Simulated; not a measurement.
# PO: from a guess to a relaxed structure

The task: take a trial cell of PO to zero force and stress.

Computed with an electronic-structure code (DFT PBE, scalar-relativistic, plane waves, PAW, unless a step's input says otherwise).

### Step 1. Starting point

Symmetry: P1, No. 1, triclinic system. Conventional cell: a = 2.799 Å, b = 2.799 Å, c = 15.000 Å, α = 90.00°, β = 90.00°, γ = 119.81°. P (site symmetry 1) is surrounded by 3 O at 1.56 to 1.69 Å. Around O (site symmetry 1) lie 3 P at 1.56 to 1.69 Å.

Structure file:

```cif
data_structure
_symmetry_space_group_name_H-M 'P1'
_symmetry_Int_Tables_number 1
_cell_length_a 2.7993
_cell_length_b 2.7993
_cell_length_c 15.0000
_cell_angle_alpha 90.000
_cell_angle_beta 90.000
_cell_angle_gamma 119.807
_cell_volume 101.99
loop_
_atom_site_label
_atom_site_type_symbol
_atom_site_symmetry_multiplicity
_atom_site_Wyckoff_symbol
_atom_site_fract_x
_atom_site_fract_y
_atom_site_fract_z
_atom_site_occupancy
P1 P 1 a 0.97874 0.98260 0.50189 1
O1 O 1 a 0.67601 0.33989 0.49811 1
```

The cell is invented: species swapped into a sheet modelled on a layer of BN, with P on the B sites and O on the N sites. The dimensions are guesses.

Only a and b are periodic; c spans vacuum, so the box's volume, pressure and space group aren't properties of the sheet.

### Step 2. The guess as it stands, on a coarse mesh

File input.yaml:

```yaml
crystal:
  lattice:
    - [2.79929737, 0.0, 0.0]
    - [-1.39149034, 2.4289546, 0.0]
    - [0.0, 0.0, 15.0]
  atoms:
    - { symbol: P, position: [0.97873999, 0.98259599, 0.50188997] }
    - { symbol: O, position: [0.67600653, 0.3398855, 0.49811003] }
  periodic: [true, true, false]
basis:
  ecutwfc: 420
kpoints:
  mp_grid: { grid: [8, 8, 1] }
hamiltonian:
  xc: pbe
scf:
  occupations: { method: gaussian, width: 0.1 }
  lower_state_search: "off"
output:
  forces: true
  stress: true
  eigenvalues: true
```

The run is started by

```bash
dft run input.yaml --threads 1 --pin off --max-ram 2048MiB --backend cpu --events-out ev --progress --plain --runs-dir out
```

The log of the run, shortened:

```text
Warning: crystal.periodic: the lattice vector that does not repeat stood 0.000° off the slab's normal, 15.000 Å along it as the deck builds it. The run solves the slab on a vector along the normal, 23.913 Å long, with every atom where it was (on the deck's vector they left 14.94 Å outside [...]
Warning: RAYON_NUM_THREADS=1 ignored (pool sized by the plan → 1); use --threads N
[...]
Pseudopotentials: kind: paw
Pseudopotential: P, paw, valence charge 5, recommended cutoff 420 eV (normal), P.paw
Pseudopotential: O, paw, valence charge 6, recommended cutoff 420 eV (normal), O.paw
Functional definition: PBE
[...]
Crystal: 2 atoms, lattice volume = 162.596 Å³
Basis set: ecut = 420 eV, 3211 PW (Γ), exchange–correlation on 40×40×320 points (8 copies of the dense FFT grid, shifted against one another)
[...]
SCF iter   9: F=-1316.870092 eV  HF=-1316.870092 eV  |F-HF|=4.91e-8  |Δ(HF+E_count)|=   2.97e-7  Δρ=5.20e-6  dr2=4.04e-8  ethr=9.09e-10  ⟨swp⟩=14.7  Hψ=3464  notcnv=0
[...]
SCF converged after 9 iterations
Free energy (F): -1316.870092 eV
[...]
E sigma→0 (E₀):  -1316.865585 eV
Entropy (-TS):   -0.009014 eV (-4.507 meV/atom)
Fermi energy:    -4.243310 eV
[...]
--- Forces (eV/Å), atoms counted from 1 ---
  atom   1  P      0.83553984     1.23644981     1.38448871
  atom   2  O     -0.83549066    -1.23644643    -1.38449024
[...]
--- 2D stress c σ (N/m, compression-positive) ---
       42.168736      -2.219814       0.000000
       -2.219804      48.519688       0.000000
        0.000000       0.000000       0.000000
  P = ½ c Tr σ = 45.3442 N/m
--- Band table (eV; the first three rows and the last of 34) ---
  k-point 0: bands = ["-31.6089", "-16.0043", "-14.9320", "-14.8988", "-9.0029", "-3.0728", "-1.3968 (-1.3969°)", "-1.2499 (-1.2501°)", "-0.2483", "-0.0508"]
[...]
  ° read free of the cell's end (the report's vacuum.weakly_bound_levels)
```

It took 17 s on 1 thread of Arm Neoverse N1, shared host; peak memory 0.45 GiB.

Read-out: largest force 2.04 eV/Å, gap on this mesh none (metal). A cheap, loose relaxation comes first.

### Step 3. Spin check on a coarse mesh

Edit input.yaml of step 2 so:

```diff
@@ -7,3 +7,3 @@
     - { symbol: P, position: [0.97873999, 0.98259599, 0.50188997] }
-    - { symbol: O, position: [0.67600653, 0.3398855, 0.49811003] }
+    - { symbol: O, position: [0.67600653, 0.3398855, 0.49811003], spin: 1.0 }
   periodic: [true, true, false]
@@ -22 +22,4 @@
   eigenvalues: true
+  populations: true
+magnetization:
+  spin_polarized: true
```

The run is started by

```bash
dft run input.yaml --threads 1 --pin off --max-ram 2048MiB --backend cpu --events-out ev --progress --plain --runs-dir out
```

The log of the run, shortened:

```text
[...]
SCF converged after 18 iterations
Magnetization: 0.1281 μB (5.5641 up, 5.4359 down)
Absolute magnetization: 0.1317 μB (∫|ρ↑−ρ↓|, with the PAW one-centre terms)
Spin contamination: 0.0012 ħ² per cell (⟨S²⟩ above its minimum at these occupations)
Per-site moments (μB) at R_I (Å): [(0.017467435230469886, 0.644674518552673), (0.03182761709925931, 0.644674518552673)]
Free energy (F): -1316.870570 eV
[...]
  P = ½ c Tr σ = 45.4371 N/m
--- Band table (eV; the first three rows and the last of 68) ---
  k-point 0 ↑: bands = ["-31.6252", "-16.0201", "-14.9471", "-14.9280", "-9.0535", "-3.1220", "-1.4160 (-1.4161°)", "-1.2688 (-1.2690°)", "-0.2649", "-0.0684"]
[...]
  ° read free of the cell's end (the report's vacuum.weakly_bound_levels)
--- Löwdin populations: 2 sites ---
  site symbol       q [e]    m [muB]
     0      P      4.1734     0.0924
     1      O      6.5745     0.0293
  spilling = 0.022916 (of n_electrons = 11.000000)
```

Run time: 65 s. Hardware: 1 thread of Arm Neoverse N1, shared host; peak memory 0.51 GiB.

Site by site:

```
atom  moment in the atom's sphere (μB)  Löwdin electrons
  P1                              0.02              4.17
  O2                              0.03              6.57
```

The Löwdin counts miss 0.25 of the 11 electrons, which the atomic orbitals do not span, so they are no charges.

The same cell is solved with trial moments on O. The largest site moment that stays is 0.03 μB and the cell's total 0.13 μB. The workflow keeps spin only above 0.25 μB on a site, so the next run goes without spin.

(Continued in part 2 of 4.)
